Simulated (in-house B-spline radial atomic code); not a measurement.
# Sg⁺: ionisation energy by several methods, part 2 of 2

Wanted: one ionisation energy, Sg⁺ to configuration [Rn] 5f14 6d3 7s1, up the ladder of functionals.

Calculated with an in-house B-spline radial atomic code; non-relativistic, several functionals, spin-polarised. Wanted: one ionisation energy, Sg⁺ to configuration [Rn] 5f14 6d3 7s1, up the ladder of functionals. Earlier steps stand in the parts before.

### 5 PBE

The run's settings:

```ini
Z = 106
electrons = 105.0
configuration = [Rn] 5f14 6d3 7s2
hamiltonian = nr
method = pbe,pbe
spin_polarised = True
```

Main fields:

```text
{
  "status": "converged",
  "scf [iteration, energy, orbital gradient]": [
    [1, -35923.6213975, 1.45],
    [2, -35922.5227615, 0.474],
    [3, -35929.3304555, 0.0706],
    [4, -35929.4226837, 0.0172],
    [5, -35929.4223181, 0.0119],
    [6, -35929.4271632, 0.00504],
    [7, -35929.4277937, 0.000141],
    [8, -35929.427794, 6.15e-05],
    [9, -35929.4277941, 8.2e-06],
    [10, -35929.4277941, 3.8e-07]
  ],
  "energy [hartree]": {"total": -35929.4277941, "kinetic": 35923.2064142, "nuclear": -85198.8239409, "coulomb": 13895.6392545, "xc": -549.449521881},
  "orbitals [hartree, bohr; first row names the columns]": [
    ["name", "occ", "eps", "<r>"],
    ["1s up", 1.0, -4954.7367, 0.014252],
    ["1s down", 1.0, -4954.7368, 0.014252],
    ["2s up", 1.0, -884.67918, 0.059334],
    ["2s down", 1.0, -884.67577, 0.059334],
    ["2p up", 3.0, -860.02025, 0.04995],
    ["2p down", 3.0, -860.01761, 0.04995],
    ["3s up", 1.0, -233.82254, 0.14613],
    ["3s down", 1.0, -233.82144, 0.14613],
    ["3p up", 3.0, -221.37009, 0.13809],
    ["3p down", 3.0, -221.36909, 0.13809],
    ["3d up", 5.0, -198.09472, 0.11896],
    ["3d down", 5.0, -198.09282, 0.11896],
    ["4s up", 1.0, -63.796404, 0.30416],
    ["4s down", 1.0, -63.794577, 0.30415],
    ["4p up", 3.0, -57.756404, 0.30148],
    ["4p down", 3.0, -57.754395, 0.30148],
    ["4d up", 5.0, -46.417548, 0.29336],
    ["4d down", 5.0, -46.415037, 0.29335],
    ["5s up", 1.0, -14.830674, 0.60444],
    ["5s down", 1.0, -14.826194, 0.60447],
    ["5p up", 3.0, -12.274603, 0.622],
    ["5p down", 3.0, -12.270223, 0.622],
    ["4f up", 7.0, -30.481919, 0.27269],
    ["4f down", 7.0, -30.479565, 0.27268],
    ["5d up", 5.0, -7.6763139, 0.66669],
    ["5d down", 5.0, -7.6715369, 0.66648],
    ["6s up", 1.0, -2.4468507, 1.3314],
    ["6s down", 1.0, -2.3961102, 1.3236],
    ["6p up", 3.0, -1.6895171, 1.4694],
    ["6p down", 3.0, -1.6301022, 1.4611],
    ["5f up", 7.0, -1.9987726, 0.81673],
    ["5f down", 7.0, -1.9875665, 0.81306],
    ["6d up", 3.0, -0.57909556, 2.0099],
    ["7s up", 1.0, -0.41423752, 3.3569],
    ["7s down", 1.0, -0.3834789, 3.4745]
  ],
  "sum_r [bohr^k]": {"-1": 803.7625, "1": 59.24851, "2": 81.177},
  "ionisation_energy [hartree]": 0.484777727
}
```

It took 0.34 s on 1 thread, shared host.

### 6 PW91

The run's settings:

```ini
Z = 106
electrons = 105.0
configuration = [Rn] 5f14 6d3 7s2
hamiltonian = nr
method = pw91,pw91
spin_polarised = True
```

Main fields:

```text
{
  "status": "converged",
  "scf [iteration, energy, orbital gradient]": [
    [1, -35926.0472865, 1.44],
    [2, -35924.9382094, 0.475],
    [3, -35931.7789871, 0.0708],
    [4, -35931.8729109, 0.0173],
    [5, -35931.872461, 0.012],
    [6, -35931.8774849, 0.00509],
    [7, -35931.8781282, 0.00016],
    [8, -35931.8781285, 6.34e-05],
    [9, -35931.8781287, 8.59e-06],
    [10, -35931.8781287, 3.85e-07]
  ],
  "energy [hartree]": {"total": -35931.8781287, "kinetic": 35925.5190426, "nuclear": -85201.7667568, "coulomb": 13896.2887036, "xc": -551.919118136},
  "orbitals [hartree, bohr; first row names the columns]": [
    ["name", "occ", "eps", "<r>"],
    ["1s up", 1.0, -4955.0064, 0.014251],
    ["1s down", 1.0, -4955.0064, 0.014251],
    ["2s up", 1.0, -884.73319, 0.059333],
    ["2s down", 1.0, -884.72981, 0.059333],
    ["2p up", 3.0, -860.10002, 0.049948],
    ["2p down", 3.0, -860.09739, 0.049948],
    ["3s up", 1.0, -233.83865, 0.14613],
    ["3s down", 1.0, -233.83753, 0.14613],
    ["3p up", 3.0, -221.3926, 0.13809],
    ["3p down", 3.0, -221.39156, 0.13808],
    ["3d up", 5.0, -198.11515, 0.11896],
    ["3d down", 5.0, -198.11325, 0.11896],
    ["4s up", 1.0, -63.80017, 0.30418],
    ["4s down", 1.0, -63.798303, 0.30417],
    ["4p up", 3.0, -57.762401, 0.30149],
    ["4p down", 3.0, -57.760362, 0.30149],
    ["4d up", 5.0, -46.42356, 0.29336],
    ["4d down", 5.0, -46.421038, 0.29336],
    ["5s up", 1.0, -14.831676, 0.60441],
    ["5s down", 1.0, -14.827089, 0.60443],
    ["5p up", 3.0, -12.276335, 0.62196],
    ["5p down", 3.0, -12.271808, 0.62195],
    ["4f up", 7.0, -30.487533, 0.27269],
    ["4f down", 7.0, -30.485172, 0.27268],
    ["5d up", 5.0, -7.6783638, 0.66666],
    ["5d down", 5.0, -7.6733568, 0.66644],
    ["6s up", 1.0, -2.4491595, 1.3311],
    ["6s down", 1.0, -2.3995626, 1.3235],
    ["6p up", 3.0, -1.6915662, 1.4693],
    ["6p down", 3.0, -1.6335472, 1.4609],
    ["5f up", 7.0, -2.0011868, 0.81666],
    ["5f down", 7.0, -1.9897916, 0.81309],
    ["6d up", 3.0, -0.58117691, 2.0106],
    ["7s up", 1.0, -0.41667506, 3.3521],
    ["7s down", 1.0, -0.38528228, 3.4727]
  ],
  "sum_r [bohr^k]": {"-1": 803.7903, "1": 59.24156, "2": 81.14447},
  "ionisation_energy [hartree]": 0.486542001
}
```

Wall time 0.34 s (1 thread, shared host).

### 7 TPSS

The run's settings:

```ini
Z = 106
electrons = 105.0
configuration = [Rn] 5f14 6d3 7s2
hamiltonian = nr
method = tpss,tpss
spin_polarised = True
```

Main fields:

```text
{
  "status": "converged",
  "scf [iteration, energy, orbital gradient]": [
    [1, -35928.523223, 0.154],
    [2, -35928.5273145, 0.00251],
    [3, -35928.5273988, 0.000718],
    [4, -35928.5274024, 0.000363],
    [5, -35928.5274027, 8.1e-05],
    [6, -35928.5274027, 5.25e-05],
    [7, -35928.5274028, 9.07e-06],
    [8, -35928.5274028, 9.67e-07]
  ],
  "energy [hartree]": {"total": -35928.5274028, "kinetic": 35922.3166221, "nuclear": -85196.4100745, "coulomb": 13894.0951578, "xc": -548.529108207},
  "orbitals [hartree, bohr; first row names the columns]": [
    ["name", "occ", "eps", "<r>"],
    ["1s up", 1.0, -4956.9634, 0.014249],
    ["1s down", 1.0, -4956.9635, 0.014249],
    ["2s up", 1.0, -884.95234, 0.059324],
    ["2s down", 1.0, -884.94895, 0.059324],
    ["2p up", 3.0, -860.08995, 0.049952],
    ["2p down", 3.0, -860.08747, 0.049951],
    ["3s up", 1.0, -233.93269, 0.1461],
    ["3s down", 1.0, -233.93192, 0.1461],
    ["3p up", 3.0, -221.41391, 0.13809],
    ["3p down", 3.0, -221.41314, 0.13809],
    ["3d up", 5.0, -198.09893, 0.11898],
    ["3d down", 5.0, -198.09699, 0.11898],
    ["4s up", 1.0, -63.898548, 0.30394],
    ["4s down", 1.0, -63.8973, 0.30394],
    ["4p up", 3.0, -57.823147, 0.30135],
    ["4p down", 3.0, -57.821557, 0.30135],
    ["4d up", 5.0, -46.44851, 0.29331],
    ["4d down", 5.0, -46.446134, 0.29331],
    ["5s up", 1.0, -14.882803, 0.60464],
    ["5s down", 1.0, -14.878617, 0.60474],
    ["5p up", 3.0, -12.313282, 0.62224],
    ["5p down", 3.0, -12.309367, 0.62231],
    ["4f up", 7.0, -30.48691, 0.27269],
    ["4f down", 7.0, -30.484507, 0.27269],
    ["5d up", 5.0, -7.6975524, 0.66686],
    ["5d down", 5.0, -7.6933563, 0.66672],
    ["6s up", 1.0, -2.4610854, 1.3342],
    ["6s down", 1.0, -2.4078489, 1.3249],
    ["6p up", 3.0, -1.7005595, 1.4714],
    ["6p down", 3.0, -1.6372267, 1.4612],
    ["5f up", 7.0, -2.0006642, 0.81673],
    ["5f down", 7.0, -1.9891162, 0.81297],
    ["6d up", 3.0, -0.58128104, 2.0087],
    ["7s up", 1.0, -0.4130771, 3.3591],
    ["7s down", 1.0, -0.37962648, 3.4879]
  ],
  "sum_r [bohr^k]": {"-1": 803.7397, "1": 59.27314, "2": 81.30278},
  "ionisation_energy [hartree]": 0.47763068
}
```

Run time: 0.57 s. Hardware: 1 thread, shared host.

### 8 Results

The summary covers parts 1 to 2.

| method | rung | total energy (hartree) | ΔSCF (eV) | −ε highest (eV) | ΔSCF less tabulated (eV) |
| --- | --- | --- | --- | --- | --- |
| AM05 | GGA | -35917.7711 | 13.144 | 10.423 (7s down) | -3.956 |
| PBE | GGA | -35929.4278 | 13.191 | 10.435 (7s down) | -3.909 |
| PW91 | GGA | -35931.8781 | 13.239 | 10.484 (7s down) | -3.861 |
| SCAN | meta-GGA | -35931.1786 | 12.968 | 10.637 (7s down) | -4.132 |
| M06-L | meta-GGA | -35929.8401 | 13.573 | 10.467 (7s down) | -3.527 |
| TPSS | meta-GGA | -35928.5274 | 12.997 | 10.330 (7s down) | -4.103 |

Against the tabulated ionisation energy, 17.1 ± 0.5 eV (semi-empirical; NIST Atomic Spectra Database), the best here is M06-L (-3.527 eV) and the worst SCAN (-4.132 eV, or 24 %). All methods miss on the same side by much the same amount, which points to something that they share. These runs lack relativity altogether, which can outweigh the gaps between the methods, so the nearest may be so by luck. PBE is off by -3.909 eV. These runs leave out relativity, which matters at this nuclear charge. Open shells are averaged (over orientations, and over spins where the run is restricted), while tables refer to the lowest levels. For the semilocal functionals minus the highest level recovers only 77 to 82 % of their own ΔSCF value, a mark of self-interaction.

Cost against accuracy (CPU time on one thread of a shared host; * marks runs that also wrote radial tables):

| method | CPU time | miss (eV) |
| --- | --- | --- |
| PBE | 0.34 s | -3.909 |
| PW91 | 0.34 s | -3.861 |
| AM05* | 0.38 s | -3.956 |
| TPSS | 0.57 s | -4.103 |
| SCAN* | 0.65 s | -4.132 |
| M06-L* | 0.71 s | -3.527 |
